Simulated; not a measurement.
The system is NbAu2.

```
CELL_PARAMETERS angstrom
4.61000 0.00000 0.00000
-2.30500 3.99238 0.00000
0.00000 0.00000 2.72000
ATOMIC_POSITIONS crystal
Au 0.66667 0.33333 0.50000
Au 0.33333 0.66667 0.50000
Nb 0.00000 0.00000 0.00000
```

- Program: an electronic-structure code
- Task: single point
- Functional: PBEsol
- Potentials or basis: built-in PAW
- Cutoff: 420 eV (not typed: the program's choice for these potentials)
- k mesh: 7 × 7 × 10
- Occupations: fermi-dirac, width 0.05 eV
- Spin: no spin polarisation

On this cell: pressure 1.8 GPa; largest force under 0.003 eV/Å; band gap on the k mesh none (metal or under the smearing width).

The same run follows on a disturbed copy (atoms moved at random, drawn with an rms of 0.05 Å):

```xyz
3
Lattice="4.6100 0.0000 0.0000 -2.3050 3.9924 0.0000 0.0000 0.0000 2.7200" Properties=species:S:1:pos:R:3 pbc="T T T"
Au    2.2998    1.3918    1.3788
Au   -0.0009    2.6666    1.3772
Nb    0.0233    0.0114    0.0349
```

**Question.** What does the disturbed cell give?

**Answer.** The energy (extrapolated to zero smearing) moves by +7.2 meV/atom; pressure 2.1 GPa; largest force 0.700 eV/Å; band gap on the k mesh none (metal or under the smearing width).

Forces in eV/Å, atoms in the order of the input:
```
Au   0.135 -0.686  0.029
Au   0.028  0.535  0.032
Nb  -0.163  0.151 -0.061
```

Stress tensor (GPa, compression positive):
```
 3.88 -0.19  0.02
-0.19  0.21 -0.02
 0.02 -0.02  2.08
```

Caveats: the PAW data sets come from PBE, with cores solved anew for the run's functional, which leaves a small shift of forces and pressure.

Of two timed runs behind this (PBEsol single point; inputs of 3 atoms), the shorter needed 2.7 s of wall time and the longer 27 s, on one thread of Intel Xeon at 2.3 GHz. Launch command: `dft run input.yaml --threads 1 --pin off --max-ram 3584MiB --backend cpu --events-out ev --progress --plain --runs-dir out`. The hosts were shared, and the program was a development build.
